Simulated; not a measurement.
# The series with 17 electrons, Cu¹²⁺ to Cf⁸¹⁺

The task here is to estimate one member of a computed series from the others.

Program: a radial shooting solver on a logarithmic mesh, Libxc functionals. Level of theory: Dirac Kohn-Sham, PBE, spin-unpolarised, spherical densities, point nucleus; open shells fill j = l - 1/2 first. These are calculated values, not measurements, unless marked.

## The atom as given

* electrons: 17
* ions: Cu¹²⁺, Ge¹⁵⁺, Br¹⁸⁺, Sr²¹⁺, Nb²⁴⁺, Ru²⁷⁺, Ag³⁰⁺, Sn³³⁺, I³⁶⁺, Ba³⁹⁺, Pr⁴²⁺, Sm⁴⁵⁺, Tb⁴⁸⁺, Er⁵¹⁺, Lu⁵⁴⁺, W⁵⁷⁺, Ir⁶⁰⁺, Hg⁶³⁺, Bi⁶⁶⁺, Rn⁶⁹⁺, Ac⁷²⁺, U⁷⁵⁺, Am⁷⁸⁺, Cf⁸¹⁺
* configuration: NIST ground configuration of each

Set-up of the first run:

The run's settings:

```text
Z 29
configuration [Ne] 3s2 3p5 4s0 3d0 4p0
relativity Dirac
functional pbe,pbe
spin unpolarised
j_filling energy
nucleus point
c 137.035999084
```

Among the steps run: Cu¹²⁺, [Ne] 3s2 3p5.

One of the session's tables, all rows but one given; the rest of the session is left out.

From the orbitals of this run (lengths in bohr):

```
level     <r>  outermost maximum (interpolated)  90 % within  nodes
3s1/2  0.6278                             0.576        0.918      2
3p1/2       ?                                 ?            ?      ?
3p3/2  0.6285                             0.569        0.936      1
3d3/2  0.5896                             0.487        0.916      0
3d5/2  0.5913                             0.488        0.918      0
4s1/2   1.290                              1.26         1.82      3
4p1/2   1.322                              1.29         1.88      2
4p3/2   1.330                              1.30         1.89      2
```

Estimate the missing values for 3p1/2.

The run gave: <r>: 0.6226; outermost maximum (interpolated): 0.564; 90 % within: 0.928; nodes: 1. In the column «<r>» it lies between 3d5/2 (0.5913) and 3s1/2 (0.6278).

Time and hardware: 24 timed runs behind this needed 0.07 to 0.08 s of wall time each (median 0.07 s), on one thread (processor not recorded).
